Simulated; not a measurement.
**WS2: Nb on a W site**

Aim: put Nb on a W site into a supercell of WS2 (P3m1 host), relax it, and see where its spin, its levels and any extra charge sit.

Method: DFT PBE, scalar-relativistic, plane waves, PAW.

### Step 1. Starting point

The structure is trigonal, space group P3m1 (No. 156). The conventional cell has a = 3.183 Å, b = 3.183 Å, c = 28.532 Å, α = 90.00°, β = 90.00°, γ = 120.00°. W (site symmetry 3m) has 6 S at 2.41 Å in its first shell of neighbours. S (site symmetry 3m) is surrounded by 3 W at 2.41 Å. Only part of the 9 independent sites is listed.

Structure file:

```xyz
36
Lattice="-3.1830 -5.5130 0.0000 3.1830 -5.5130 0.0000 -1.5915 -2.7565 28.5322" Properties=species:S:1:pos:R:3 pbc="T T T"
W    -1.5915  -10.1072   18.8109
W     0.0000   -7.3507   18.8109
W    -3.1830   -7.3507   18.8109
W    -1.5915   -4.5942   18.8109
W    -3.1830   -9.1884   25.2662
W    -1.5915   -6.4319   25.2662
W    -1.5915  -11.9449   25.2662
W     0.0000   -9.1884   25.2662
W    -1.5915   -6.4319   12.3933
W     0.0000   -3.6754   12.3933
W     0.0000   -9.1884   12.3933
W     1.5915   -6.4319   12.3933
S    -1.5915  -10.1072   26.8256
S     0.0000   -7.3507   26.8256
S    -3.1830   -7.3507   26.8256
S    -1.5915   -4.5942   26.8256
S    -1.5915  -10.1072   13.9531
S     0.0000   -7.3507   13.9531
S    -3.1830   -7.3507   13.9531
S    -1.5915   -4.5942   13.9531
S    -3.1830   -9.1884   20.3706
S    -1.5915   -6.4319   20.3706
S    -1.5915  -11.9449   20.3706
S     0.0000   -9.1884   20.3706
S    -1.5915  -10.1072   23.7059
S     0.0000   -7.3507   23.7059
S    -3.1830   -7.3507   23.7059
S    -1.5915   -4.5942   23.7059
S    -1.5915  -10.1072   10.8340
S     0.0000   -7.3507   10.8340
S    -3.1830   -7.3507   10.8340
S    -1.5915   -4.5942   10.8340
S    -1.5915   -6.4319   17.2513
S     0.0000   -3.6754   17.2513
S     0.0000   -9.1884   17.2513
S     1.5915   -6.4319   17.2513
```

The runs take a perfect supercell of 36 atoms; the defect goes to fractional position (0.837, 0.667, 0.659).

### Step 2. The perfect supercell

input.yaml

```yaml
crystal:
  lattice:
    - [-3.182954, -5.513038, 0.0]
    - [3.182954, -5.513038, 0.0]
    - [-1.591477, -2.756519, 28.532218]
  atoms:
    - { symbol: W, position: [0.837023, 0.666667, 0.659287] }
    - { symbol: W, position: [0.337023, 0.666667, 0.659287] }
    - { symbol: W, position: [0.837023, 0.166667, 0.659287] }
    - { symbol: W, position: [0.337023, 0.166667, 0.659287] }
    - { symbol: W, position: [0.890566, 0.333334, 0.885534] }
    - { symbol: W, position: [0.390566, 0.333334, 0.885534] }
    - { symbol: W, position: [0.890566, 0.833334, 0.885534] }
    - { symbol: W, position: [0.390566, 0.833334, 0.885534] }
    - { symbol: W, position: [0.616152, 0.333334, 0.434362] }
    - { symbol: W, position: [0.116152, 0.333334, 0.434362] }
    - { symbol: W, position: [0.616152, 0.833334, 0.434362] }
    - { symbol: W, position: [0.116152, 0.833334, 0.434362] }
    - { symbol: S, position: [0.696574, 0.666666, 0.940186] }
    - { symbol: S, position: [0.196574, 0.666666, 0.940186] }
    - { symbol: S, position: [0.696574, 0.166666, 0.940186] }
    - { symbol: S, position: [0.196574, 0.166666, 0.940186] }
    - { symbol: S, position: [0.922151, 0.666667, 0.489031] }
    - { symbol: S, position: [0.422151, 0.666667, 0.489031] }
    - { symbol: S, position: [0.922151, 0.166667, 0.489031] }
    - { symbol: S, position: [0.422151, 0.166667, 0.489031] }
    - { symbol: S, position: [0.976357, 0.333334, 0.713952] }
    - { symbol: S, position: [0.476357, 0.333334, 0.713952] }
    - { symbol: S, position: [0.976357, 0.833334, 0.713952] }
    - { symbol: S, position: [0.476357, 0.833334, 0.713952] }
    - { symbol: S, position: [0.751243, 0.666666, 0.830848] }
    - { symbol: S, position: [0.251243, 0.666666, 0.830848] }
    - { symbol: S, position: [0.751243, 0.166666, 0.830848] }
    - { symbol: S, position: [0.251243, 0.166666, 0.830848] }
    - { symbol: S, position: [0.976812, 0.666666, 0.37971] }
    - { symbol: S, position: [0.476812, 0.666666, 0.37971] }
    - { symbol: S, position: [0.976812, 0.166666, 0.37971] }
    - { symbol: S, position: [0.476812, 0.166666, 0.37971] }
    - { symbol: S, position: [0.531021, 0.333333, 0.604625] }
    - { symbol: S, position: [0.031021, 0.333333, 0.604625] }
    - { symbol: S, position: [0.531021, 0.833333, 0.604625] }
    - { symbol: S, position: [0.031021, 0.833333, 0.604625] }
basis:
  ecutwfc: 420
  fft_grid_basis: typed
kpoints:
  mp_grid: { grid: [2, 2, 2] }
hamiltonian:
  xc: pbe
  pseudopotentials: { kind: paw }
scf:
  occupations: { method: gaussian, width: 0.05 }
output:
  forces: true
  stress: false
  eigenvalues: true
  bader: false
  write_density: true
  volumetric_format: npy
```

Launch:

```sh
$ dft run input.yaml --threads 4 --pin off --max-ram 10240MiB --backend cpu --events-out ev --progress --plain --runs-dir out
```

Output, shortened:

```text
Warning: RAYON_NUM_THREADS=4 ignored (pool sized by the plan → 4); use --threads N
[...]
Pseudopotentials: kind: paw
Pseudopotential: W, paw, valence charge 14, recommended cutoff 420 eV (normal), W.paw
Pseudopotential: S, paw, valence charge 6, recommended cutoff 420 eV (normal), S.paw
Functional definition: PBE
[...]
Crystal: 36 atoms, lattice volume = 1001.352 Å³
Basis set: ecut = 420 eV, 19635 PW (Γ), exchange–correlation on 90×90×384 points (8 copies of the dense FFT grid, shifted against one another)
Bands: 192, of which v1, the nominal top of the filled ones, is band 156 counted from 1 (155 counted from 0)
Symmetry: 8 space group operations
Space group: P3m1 (ITA 156), of the structure as read, at distance tolerance 1.0e-4 Å
[...]
SCF iter   9: F=-146297.727637 eV  HF=-146297.727637 eV  |F-HF|=8.54e-8  |Δ(HF+E_count)|=   1.64e-8  Δρ=1.30e-6  dr2=9.51e-8  ethr=3.21e-11  ⟨swp⟩=12.8  Hψ=5032  notcnv=0
[...]
SCF converged after 9 iterations
Free energy (F): -146297.727637 eV
[...]
E sigma→0 (E₀):  -146297.727637 eV
Fermi energy:    6.298864 eV
[...]
--- Forces (eV/Å), atoms counted from 1 ---
  atom   1  W     -0.00001842     0.00001063     0.00374271
  atom   2  W     -0.00001842     0.00001063     0.00374271
  atom   3  W     -0.00001842     0.00001063     0.00374271
  atom   4  W     -0.00001842     0.00001063     0.00374271
  atom   5  W     -0.00013731     0.00007927     0.00905849
  atom   6  W     -0.00013731     0.00007927     0.00905849
  atom   7  W     -0.00013731     0.00007927     0.00905849
  atom   8  W     -0.00013731     0.00007927     0.00905849
[...]
--- Band table (eV; the first three rows and the last of 6) ---
[...]
```

Run time: 20 s. Hardware: 4 threads of Arm Neoverse V1, shared host; peak memory 4 GiB.

(Part 1 of 3 ends here.)
